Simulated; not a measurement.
**AlAsH₂ (triplet): PBE, r2SCAN, PBE0, B3LYP, BHLYP, wB97M-V over vertical spin and charge gaps, cc-pVDZ**

Aim: run AlAsH₂ (triplet) with these functionals over vertical spin and charge gaps, and hold them against the top wave-function level at the same points.

The runs use an electronic-structure code, Gaussian basis; cc-pVDZ, all electrons in the functionals.

To be run: PBE, r2SCAN, PBE0, B3LYP, BHLYP, wB97M-V, at charge 0, triplet; charge 0, singlet; charge 0, quintet; charge 1, doublet; charge 1, quartet (not every functional at every point).

14 further runs of the same task are left out: 10 for a known fault of the program, 4 set aside as unsound or not needed.

## 1. The system

The geometry is a PBE0/def2-TZVP stationary point (not a proven minimum). No spin-orbit coupling is included. The filled d shell of As may be among the frozen orbitals whatever the setting's name suggests; the logs give the count.

4 atoms, charge 0, spin multiplicity 3.

Atoms are counted from 1 here; the program's logs count them from 0.

Bond lengths: Al1–As2 2.466 Å, Al1–H3 1.609 Å, As2–H4 1.527 Å. Angles: As2–Al1–H3 114.8°, Al1–As2–H4 93.0°.

No dispersion term is added; wB97M-V holds VV10 nonlocal correlation. B3LYP takes the VWN-RPA correlation.

The geometry shown and the zero of energy belong to the point charge 0, triplet. The yardstick, RCCSDTQ, and other wave-function levels (R restricted, U unrestricted, valence and pair active spaces) come from earlier runs.

## 2. PBE, charge 0, triplet

Input file in.yaml:

```yaml
crystal:
  periodic: [false, false, false]
  atoms:
    - {symbol: Al, position_ang: [0.000000, -0.143301, 1.790435]}
    - {symbol: As, position_ang: [0.000000, 0.054308, -0.667817]}
    - {symbol: H, position_ang: [0.000000, 1.258720, 2.580257]}
    - {symbol: H, position_ang: [0.000000, -1.459507, -0.868621]}
basis:
  gaussian: {orbitals: cc-pVDZ}
magnetization: {spin_polarized: true, initial_magnetization: 2}
hamiltonian: {xc: {name: PBE}}
output: {orbitals: {seedname: orbitals}}
```

The run is started by

```sh
$ dft run in.yaml --threads 1 --pin off --events-out ev --progress --plain --max-ram 4096MiB --backend cpu
```

Log, shortened:

```text
Functional definition: PBE
  name "PBE"
  cite "Perdew, Burke & Ernzerhof, Phys. Rev. Lett. 77, 3865 (1996) doi:10.1103/PhysRevLett.77.3865"
  parent pbe
[...]
597 factors; integrals over basis functions are off by at most 1.3e-3 eV
[...]
mean field -67455.22476122 eV, -2478.9337871811 hartree, gradient 9.9e-6 eV, S^2 2.003198; 3 other end points of the search recorded, 0 dependent functions left out
reference -67455.22479568 eV, -2478.9337884477 hartree; 25, 23 occupied and 30, 32 virtual orbitals, 597 factors
Total energy: -67455.22479568 eV, -2478.9337884477 hartree
```

Run time: 2.5 s. Hardware: 1 thread of AMD EPYC 7R13, shared host.

From the report: ⟨S²⟩ of the determinant 2.003 (pure triplet: 2.00).

## 3. PBE, charge 0, singlet

in.yaml: that of step 2 with these lines changed.

```diff
@@ -9,3 +9,3 @@
   gaussian: {orbitals: cc-pVDZ}
-magnetization: {spin_polarized: true, initial_magnetization: 2}
+magnetization: {spin_polarized: true, initial_magnetization: 0}
 hamiltonian: {xc: {name: PBE}}
```

Same command.

Log, shortened:

```text
Functional definition: PBE
  name "PBE"
  cite "Perdew, Burke & Ernzerhof, Phys. Rev. Lett. 77, 3865 (1996) doi:10.1103/PhysRevLett.77.3865"
  parent pbe
[...]
597 factors; integrals over basis functions are off by at most 1.3e-3 eV
[...]
mean field -67455.35493661 eV, -2478.9385710385 hartree, gradient 7.6e-6 eV, S^2 0.398254; 12 other end points of the search recorded, 0 dependent functions left out
reference -67455.35496944 eV, -2478.9385722451 hartree; 24, 24 occupied and 31, 31 virtual orbitals, 597 factors
Total energy: -67455.35496944 eV, -2478.9385722451 hartree
```

Run time: 7.5 s. Hardware: 1 thread of AMD EPYC 7R13, shared host.

From the report: ⟨S²⟩ of the determinant 0.398 (pure singlet: 0.00).

From charge 0, triplet: -3.0 kcal/mol.

## 4. PBE, charge 0, quintet

in.yaml: that of step 3 with these lines changed.

```diff
@@ -9,3 +9,3 @@
   gaussian: {orbitals: cc-pVDZ}
-magnetization: {spin_polarized: true, initial_magnetization: 0}
+magnetization: {spin_polarized: true, initial_magnetization: 4}
 hamiltonian: {xc: {name: PBE}}
```

Same command.

Log, shortened:

```text
Functional definition: PBE
  name "PBE"
  cite "Perdew, Burke & Ernzerhof, Phys. Rev. Lett. 77, 3865 (1996) doi:10.1103/PhysRevLett.77.3865"
  parent pbe
[...]
597 factors; integrals over basis functions are off by at most 1.3e-3 eV
[...]
mean field -67451.67535328 eV, -2478.8033488455 hartree, gradient 6.6e-5 eV, S^2 6.004561; 3 other end points of the search recorded, 0 dependent functions left out
reference -67451.67539035 eV, -2478.8033502078 hartree; 26, 22 occupied and 29, 33 virtual orbitals, 597 factors
Total energy: -67451.67539035 eV, -2478.8033502078 hartree
```

It took 2.5 s on 1 thread of AMD EPYC 7R13, shared host.

From the report: ⟨S²⟩ of the determinant 6.005 (pure quintet: 6.00).

From charge 0, triplet: +81.9 kcal/mol.

## 5. PBE, charge 1, doublet

in.yaml: that of step 4 with these lines changed.

```diff
@@ -9,3 +9,4 @@
   gaussian: {orbitals: cc-pVDZ}
-magnetization: {spin_polarized: true, initial_magnetization: 4}
+total_charge: 1
+magnetization: {spin_polarized: true, initial_magnetization: 1}
 hamiltonian: {xc: {name: PBE}}
```

Same command.

Log, shortened:

```text
Functional definition: PBE
  name "PBE"
  cite "Perdew, Burke & Ernzerhof, Phys. Rev. Lett. 77, 3865 (1996) doi:10.1103/PhysRevLett.77.3865"
  parent pbe
[...]
597 factors; integrals over basis functions are off by at most 1.3e-3 eV
[...]
mean field -67447.89728245 eV, -2478.6645073031 hartree, gradient 5.2e-5 eV, S^2 0.760187; 5 other end points of the search recorded, 0 dependent functions left out
reference -67447.89731795 eV, -2478.6645086077 hartree; 24, 23 occupied and 31, 32 virtual orbitals, 597 factors
Total energy: -67447.89731795 eV, -2478.6645086077 hartree
```

Wall time 3 s (1 thread of AMD EPYC 7R13, shared host).

From the report: ⟨S²⟩ of the determinant 0.760 (pure doublet: 0.75).

From charge 0, triplet: +169.0 kcal/mol.

## 6. PBE, charge 1, quartet

in.yaml: that of step 5 with these lines changed.

```diff
@@ -10,3 +10,3 @@
 total_charge: 1
-magnetization: {spin_polarized: true, initial_magnetization: 1}
+magnetization: {spin_polarized: true, initial_magnetization: 3}
 hamiltonian: {xc: {name: PBE}}
```

Launched as before.

Log, shortened:

```text
Functional definition: PBE
  name "PBE"
  cite "Perdew, Burke & Ernzerhof, Phys. Rev. Lett. 77, 3865 (1996) doi:10.1103/PhysRevLett.77.3865"
  parent pbe
[...]
597 factors; integrals over basis functions are off by at most 1.3e-3 eV
[...]
mean field -67446.11042038 eV, -2478.5988413332 hartree, gradient 1.7e-5 eV, S^2 3.756217; 0 other end points of the search recorded, 0 dependent functions left out
reference -67446.11045792 eV, -2478.5988427128 hartree; 25, 22 occupied and 30, 33 virtual orbitals, 597 factors
Total energy: -67446.11045792 eV, -2478.5988427128 hartree
```

Run time: 1.4 s. Hardware: 1 thread of AMD EPYC 7R13, shared host.

From the report: ⟨S²⟩ of the determinant 3.756 (pure quartet: 3.75).

From charge 0, triplet: +210.2 kcal/mol.

## 7. r2SCAN, charge 0, triplet

in.yaml: that of step 6 with these lines changed.

```diff
@@ -9,5 +9,4 @@
   gaussian: {orbitals: cc-pVDZ}
-total_charge: 1
-magnetization: {spin_polarized: true, initial_magnetization: 3}
-hamiltonian: {xc: {name: PBE}}
-output: {orbitals: {seedname: orbitals}}
+magnetization: {spin_polarized: true, initial_magnetization: 2}
+hamiltonian: {xc: {name: r2SCAN}}
+output: {forces: true}
```

The command is unchanged.

Log:

```text
Functional definition: r2SCAN
  name "r2SCAN"
  cite "Furness, Kaplan, Ning, Perdew & Sun, J. Phys. Chem. Lett. 11, 8208 (2020) doi:10.1021/acs.jpclett.0c02405"
  cite "Furness, Kaplan, Ning, Perdew & Sun, J. Phys. Chem. Lett. 11, 9248 (2020) doi:10.1021/acs.jpclett.0c03077"
  parent r2scan
  parameter k0 = 0.174
  parameter k1 = 0.065
  parameter a1 = 4.9479
  exchange = r2scan_x(k0 = k0, k1 = k1, a1 = a1)
  correlation = r2scan_c
597 factors; integrals over basis functions are off by at most 1.3e-3 eV
mean field evaluation 1: about -67466.5992 eV, gradient 7.6e0 eV
mean field evaluation 2: about -67466.9420 eV, gradient 5.0e0 eV
mean field evaluation 4: about -67467.1994 eV, gradient 5.1e-1 eV
mean field evaluation 8: about -67467.2009 eV, gradient 8.8e-3 eV
mean field evaluation 16: about -67467.0476 eV, gradient 1.5e0 eV
mean field -67467.20092755 eV, -2479.3739031760 hartree, gradient 5.2e-5 eV, S^2 2.006965; 2 other end points of the search recorded, 0 dependent functions left out
the calculation of the forces begins
reference -67467.20094062 eV, -2479.3739036566 hartree; 25, 23 occupied and 30, 32 virtual orbitals, 597 factors
Total energy: -67467.20094062 eV, -2479.3739036566 hartree
Atom 0 at     0.000000    -0.143301     1.790435 Å, force    -0.000000    -0.097364     0.070619 eV/Å
Atom 1 at     0.000000     0.054308    -0.667817 Å, force    -0.000000     0.085056    -0.096362 eV/Å
Atom 2 at     0.000000     1.258720     2.580257 Å, force     0.000000     0.093942     0.049703 eV/Å
Atom 3 at     0.000000    -1.459507    -0.868621 Å, force     0.000000    -0.081634    -0.023960 eV/Å
Dipole moment:    -0.000000    -0.145703     0.052405 e Å
```

Run time: 3.6 s. Hardware: 1 thread of AMD EPYC 7R13, shared host.

From the report: ⟨S²⟩ of the determinant 2.007 (pure triplet: 2.00).

## 8. r2SCAN, charge 0, singlet

in.yaml: that of step 7 with these lines changed.

```diff
@@ -9,3 +9,3 @@
   gaussian: {orbitals: cc-pVDZ}
-magnetization: {spin_polarized: true, initial_magnetization: 2}
+magnetization: {spin_polarized: true, initial_magnetization: 0}
 hamiltonian: {xc: {name: r2SCAN}}
```

Same command.

Log:

```text
Functional definition: r2SCAN
  name "r2SCAN"
  cite "Furness, Kaplan, Ning, Perdew & Sun, J. Phys. Chem. Lett. 11, 8208 (2020) doi:10.1021/acs.jpclett.0c02405"
  cite "Furness, Kaplan, Ning, Perdew & Sun, J. Phys. Chem. Lett. 11, 9248 (2020) doi:10.1021/acs.jpclett.0c03077"
  parent r2scan
  parameter k0 = 0.174
  parameter k1 = 0.065
  parameter a1 = 4.9479
  exchange = r2scan_x(k0 = k0, k1 = k1, a1 = a1)
  correlation = r2scan_c
597 factors; integrals over basis functions are off by at most 1.3e-3 eV
mean field evaluation 1: about -67464.2387 eV, gradient 1.5e1 eV
mean field evaluation 2: about -67429.5971 eV, gradient 5.3e1 eV
mean field evaluation 4: about -67466.8203 eV, gradient 4.6e0 eV
mean field evaluation 8: about -67467.0601 eV, gradient 1.6e-1 eV
mean field evaluation 16: about -67467.0604 eV, gradient 1.5e-5 eV
mean field evaluation 32: about -67467.1737 eV, gradient 9.4e-5 eV
mean field evaluation 64: about -67464.2387 eV, gradient 1.5e1 eV
mean field evaluation 96: about -67467.1429 eV, gradient 5.1e-2 eV
mean field evaluation 128: about -67463.7070 eV, gradient 2.3e0 eV
mean field -67467.17367080 eV, -2479.3729015093 hartree, gradient 3.4e-6 eV, S^2 0.732018; 12 other end points of the search recorded, 0 dependent functions left out
the calculation of the forces begins
reference -67467.17368368 eV, -2479.3729019823 hartree; 24, 24 occupied and 31, 31 virtual orbitals, 597 factors
WARN: the results are in doubt because the forces break the atoms' symmetry
Total energy: -67467.17368368 eV, -2479.3729019823 hartree
Atom 0 at     0.000000    -0.143301     1.790435 Å, force     0.290579     0.512279    -1.045199 eV/Å
Atom 1 at     0.000000     0.054308    -0.667817 Å, force     0.167101    -0.324989     0.860951 eV/Å
Atom 2 at     0.000000     1.258720     2.580257 Å, force    -0.233763    -0.124207     0.346152 eV/Å
Atom 3 at     0.000000    -1.459507    -0.868621 Å, force    -0.223917    -0.063083    -0.161905 eV/Å
Dipole moment:    -0.127990    -0.225464     0.290935 e Å
In doubt: the forces break the atoms' symmetry
```

Wall time 27 s (1 thread of AMD EPYC 7R13, shared host).

From the report: ⟨S²⟩ of the determinant 0.732 (pure singlet: 0.00). The determinant is far from a pure spin state, so its energy mixes those of several spin states (harmless only where they are near-degenerate, as at dissociation). The program marks this result as in doubt; its last lines say why.

From charge 0, triplet: +0.6 kcal/mol.

## 9. r2SCAN, charge 0, quintet

in.yaml: that of step 8 with these lines changed.

```diff
@@ -9,3 +9,3 @@
   gaussian: {orbitals: cc-pVDZ}
-magnetization: {spin_polarized: true, initial_magnetization: 0}
+magnetization: {spin_polarized: true, initial_magnetization: 4}
 hamiltonian: {xc: {name: r2SCAN}}
```

Launched as before.

Log:

```text
Functional definition: r2SCAN
  name "r2SCAN"
  cite "Furness, Kaplan, Ning, Perdew & Sun, J. Phys. Chem. Lett. 11, 8208 (2020) doi:10.1021/acs.jpclett.0c02405"
  cite "Furness, Kaplan, Ning, Perdew & Sun, J. Phys. Chem. Lett. 11, 9248 (2020) doi:10.1021/acs.jpclett.0c03077"
  parent r2scan
  parameter k0 = 0.174
  parameter k1 = 0.065
  parameter a1 = 4.9479
  exchange = r2scan_x(k0 = k0, k1 = k1, a1 = a1)
  correlation = r2scan_c
597 factors; integrals over basis functions are off by at most 1.3e-3 eV
mean field evaluation 1: about -67462.7771 eV, gradient 8.6e0 eV
mean field evaluation 2: about -67459.4094 eV, gradient 1.7e1 eV
mean field evaluation 4: about -67463.6812 eV, gradient 7.9e-1 eV
mean field evaluation 8: about -67463.6880 eV, gradient 6.3e-2 eV
mean field evaluation 16: about -67463.6880 eV, gradient 2.7e-5 eV
mean field -67463.68800833 eV, -2479.2448057759 hartree, gradient 2.7e-5 eV, S^2 6.009315; 0 other end points of the search recorded, 0 dependent functions left out
the calculation of the forces begins
reference -67463.68802186 eV, -2479.2448062732 hartree; 26, 22 occupied and 29, 33 virtual orbitals, 597 factors
Total energy: -67463.68802186 eV, -2479.2448062732 hartree
Atom 0 at     0.000000    -0.143301     1.790435 Å, force     0.000000    -0.979817     2.136384 eV/Å
Atom 1 at     0.000000     0.054308    -0.667817 Å, force    -0.000000     0.469933    -1.882980 eV/Å
Atom 2 at     0.000000     1.258720     2.580257 Å, force    -0.000000     0.546323    -0.216415 eV/Å
Atom 3 at     0.000000    -1.459507    -0.868621 Å, force     0.000000    -0.036438    -0.036990 eV/Å
Dipole moment:    -0.000000    -0.004997    -0.657123 e Å
```

It took 3.5 s on 1 thread of AMD EPYC 7R13, shared host.

From the report: ⟨S²⟩ of the determinant 6.009 (pure quintet: 6.00).

From charge 0, triplet: +81.0 kcal/mol.

## 10. r2SCAN, charge 1, doublet

in.yaml: that of step 9 with these lines changed.

```diff
@@ -9,4 +9,4 @@
   gaussian: {orbitals: cc-pVDZ}
-magnetization: {spin_polarized: true, initial_magnetization: 4}
+total_charge: 1
+magnetization: {spin_polarized: true, initial_magnetization: 1}
 hamiltonian: {xc: {name: r2SCAN}}
-output: {forces: true}
```

Same command.

Log, shortened:

```text
Functional definition: r2SCAN
  name "r2SCAN"
  cite "Furness, Kaplan, Ning, Perdew & Sun, J. Phys. Chem. Lett. 11, 8208 (2020) doi:10.1021/acs.jpclett.0c02405"
  cite "Furness, Kaplan, Ning, Perdew & Sun, J. Phys. Chem. Lett. 11, 9248 (2020) doi:10.1021/acs.jpclett.0c03077"
  parent r2scan
[...]
597 factors; integrals over basis functions are off by at most 1.3e-3 eV
[...]
mean field -67459.68480412 eV, -2479.0976907348 hartree, gradient 1.6e-5 eV, S^2 0.771987; 2 other end points of the search recorded, 0 dependent functions left out
reference -67459.68481754 eV, -2479.0976912278 hartree; 24, 23 occupied and 31, 32 virtual orbitals, 597 factors
Total energy: -67459.68481754 eV, -2479.0976912278 hartree
```

Run time: 3.8 s. Hardware: 1 thread of AMD EPYC 7R13, shared host.

From the report: ⟨S²⟩ of the determinant 0.772 (pure doublet: 0.75).

From charge 0, triplet: +173.3 kcal/mol.

## 11. r2SCAN, charge 1, quartet

in.yaml: that of step 10 with these lines changed.

```diff
@@ -10,3 +10,4 @@
 total_charge: 1
-magnetization: {spin_polarized: true, initial_magnetization: 1}
+magnetization: {spin_polarized: true, initial_magnetization: 3}
 hamiltonian: {xc: {name: r2SCAN}}
+output: {forces: true}
```

Same command.

Log:

```text
Functional definition: r2SCAN
  name "r2SCAN"
  cite "Furness, Kaplan, Ning, Perdew & Sun, J. Phys. Chem. Lett. 11, 8208 (2020) doi:10.1021/acs.jpclett.0c02405"
  cite "Furness, Kaplan, Ning, Perdew & Sun, J. Phys. Chem. Lett. 11, 9248 (2020) doi:10.1021/acs.jpclett.0c03077"
  parent r2scan
  parameter k0 = 0.174
  parameter k1 = 0.065
  parameter a1 = 4.9479
  exchange = r2scan_x(k0 = k0, k1 = k1, a1 = a1)
  correlation = r2scan_c
597 factors; integrals over basis functions are off by at most 1.3e-3 eV
mean field evaluation 1: about -67457.1689 eV, gradient 9.4e0 eV
mean field evaluation 2: about -67457.6497 eV, gradient 7.0e0 eV
mean field evaluation 4: about -67458.0210 eV, gradient 8.9e-1 eV
mean field evaluation 8: about -67458.0308 eV, gradient 2.2e-2 eV
mean field evaluation 16: about -67458.0308 eV, gradient 4.4e-5 eV
mean field -67458.03079675 eV, -2479.0369070849 hartree, gradient 4.4e-5 eV, S^2 3.763582; 0 other end points of the search recorded, 0 dependent functions left out
the calculation of the forces begins
reference -67458.03081023 eV, -2479.0369075805 hartree; 25, 22 occupied and 30, 33 virtual orbitals, 597 factors
Total energy: -67458.03081023 eV, -2479.0369075805 hartree
Atom 0 at     0.000000    -0.143301     1.790435 Å, force    -0.000000    -0.678276     1.577035 eV/Å
Atom 1 at     0.000000     0.054308    -0.667817 Å, force    -0.000000     0.242732    -1.204834 eV/Å
Atom 2 at     0.000000     1.258720     2.580257 Å, force     0.000000     0.432052    -0.190027 eV/Å
Atom 3 at     0.000000    -1.459507    -0.868621 Å, force     0.000000     0.003492    -0.182173 eV/Å
Dipole moment:     0.000000    -0.111148     0.559839 e Å
```

Wall time 3.5 s (1 thread of AMD EPYC 7R13, shared host).

From the report: ⟨S²⟩ of the determinant 3.764 (pure quartet: 3.75).

From charge 0, triplet: +211.5 kcal/mol.

## 12. PBE0, charge 0, triplet

in.yaml: that of step 11 with these lines changed.

```diff
@@ -9,5 +9,4 @@
   gaussian: {orbitals: cc-pVDZ}
-total_charge: 1
-magnetization: {spin_polarized: true, initial_magnetization: 3}
-hamiltonian: {xc: {name: r2SCAN}}
-output: {forces: true}
+magnetization: {spin_polarized: true, initial_magnetization: 2}
+hamiltonian: {xc: {name: PBE0}}
+output: {forces: true, orbitals: {seedname: orbitals}}
```

Same command.

Log:

```text
Functional definition: PBE0
  name "PBE0"
  cite "Adamo & Barone, J. Chem. Phys. 110, 6158 (1999) doi:10.1063/1.478522"
  cite "Perdew, Burke & Ernzerhof, Phys. Rev. Lett. 77, 3865 (1996) doi:10.1103/PhysRevLett.77.3865"
  parent pbe
  parameter a = 0.25
  parameter kappa = 0.804
  parameter beta = 0.06672455060314922
  exchange = (1 - a)*pbe_x(kappa = kappa, mu = beta*pi^2/3) + a*exact_x
  correlation = pbe_c(beta = beta)
597 factors; integrals over basis functions are off by at most 1.3e-3 eV
mean field evaluation 1: about -67457.2714 eV, gradient 6.3e0 eV
mean field evaluation 2: about -67457.6281 eV, gradient 2.8e0 eV
mean field evaluation 4: about -67457.7140 eV, gradient 3.1e-1 eV
mean field evaluation 8: about -67457.7356 eV, gradient 3.0e-2 eV
mean field evaluation 16: about -67457.7356 eV, gradient 5.8e-5 eV
mean field -67457.73557568 eV, -2479.0260579108 hartree, gradient 5.8e-5 eV, S^2 2.005608; 1 other end points of the search recorded, 0 dependent functions left out
the calculation of the forces begins
reference -67457.73560150 eV, -2479.0260588597 hartree; 25, 23 occupied and 30, 32 virtual orbitals, 597 factors
Total energy: -67457.73560150 eV, -2479.0260588597 hartree
Atom 0 at     0.000000    -0.143301     1.790435 Å, force    -0.000000    -0.117278     0.044744 eV/Å
Atom 1 at     0.000000     0.054308    -0.667817 Å, force    -0.000000     0.100257    -0.089697 eV/Å
Atom 2 at     0.000000     1.258720     2.580257 Å, force     0.000000     0.117763     0.070384 eV/Å
Atom 3 at     0.000000    -1.459507    -0.868621 Å, force     0.000000    -0.100742    -0.025430 eV/Å
Dipole moment:    -0.000000    -0.138308     0.052562 e Å
```

Wall time 2.4 s (1 thread of AMD EPYC 7R13, shared host).

From the report: ⟨S²⟩ of the determinant 2.006 (pure triplet: 2.00).

## 13. PBE0, charge 0, singlet

in.yaml: that of step 12 with these lines changed.

```diff
@@ -9,3 +9,3 @@
   gaussian: {orbitals: cc-pVDZ}
-magnetization: {spin_polarized: true, initial_magnetization: 2}
+magnetization: {spin_polarized: true, initial_magnetization: 0}
 hamiltonian: {xc: {name: PBE0}}
```

Launched as before.

Log:

```text
Functional definition: PBE0
  name "PBE0"
  cite "Adamo & Barone, J. Chem. Phys. 110, 6158 (1999) doi:10.1063/1.478522"
  cite "Perdew, Burke & Ernzerhof, Phys. Rev. Lett. 77, 3865 (1996) doi:10.1103/PhysRevLett.77.3865"
  parent pbe
  parameter a = 0.25
  parameter kappa = 0.804
  parameter beta = 0.06672455060314922
  exchange = (1 - a)*pbe_x(kappa = kappa, mu = beta*pi^2/3) + a*exact_x
  correlation = pbe_c(beta = beta)
597 factors; integrals over basis functions are off by at most 1.3e-3 eV
mean field evaluation 1: about -67455.5080 eV, gradient 1.3e1 eV
mean field evaluation 2: about -67438.7813 eV, gradient 4.1e1 eV
mean field evaluation 4: about -67457.5241 eV, gradient 1.6e0 eV
mean field evaluation 8: about -67457.5706 eV, gradient 1.3e-1 eV
mean field evaluation 16: about -67457.5708 eV, gradient 2.8e-5 eV
mean field evaluation 32: about -67457.6728 eV, gradient 3.0e-1 eV
mean field evaluation 64: about -67457.5707 eV, gradient 1.5e-2 eV
mean field evaluation 96: about -67457.5708 eV, gradient 1.9e-2 eV
mean field evaluation 128: about -67457.6717 eV, gradient 4.4e-1 eV
mean field -67457.67736592 eV, -2479.0239187414 hartree, gradient 5.9e-6 eV, S^2 0.861417; 9 other end points of the search recorded, 0 dependent functions left out
the calculation of the forces begins
reference -67457.67739112 eV, -2479.0239196675 hartree; 24, 24 occupied and 31, 31 virtual orbitals, 597 factors
WARN: the results are in doubt because the forces break the atoms' symmetry
Total energy: -67457.67739112 eV, -2479.0239196675 hartree
Atom 0 at     0.000000    -0.143301     1.790435 Å, force     0.272891     0.217493    -0.563185 eV/Å
Atom 1 at     0.000000     0.054308    -0.667817 Å, force     0.156930    -0.108054     0.430327 eV/Å
Atom 2 at     0.000000     1.258720     2.580257 Å, force    -0.219534    -0.011116     0.223721 eV/Å
Atom 3 at     0.000000    -1.459507    -0.868621 Å, force    -0.210287    -0.098324    -0.090862 eV/Å
Dipole moment:    -0.127345    -0.182558     0.191257 e Å
In doubt: the forces break the atoms' symmetry
```

It took 15 s on 1 thread of AMD EPYC 7R13, shared host.

From the report: ⟨S²⟩ of the determinant 0.861 (pure singlet: 0.00). The determinant is far from a pure spin state, so its energy mixes those of several spin states (harmless only where they are near-degenerate, as at dissociation). Mind the lines of doubt at the end of the log.

From charge 0, triplet: +1.3 kcal/mol.

(Continued in part 2 of 3.)
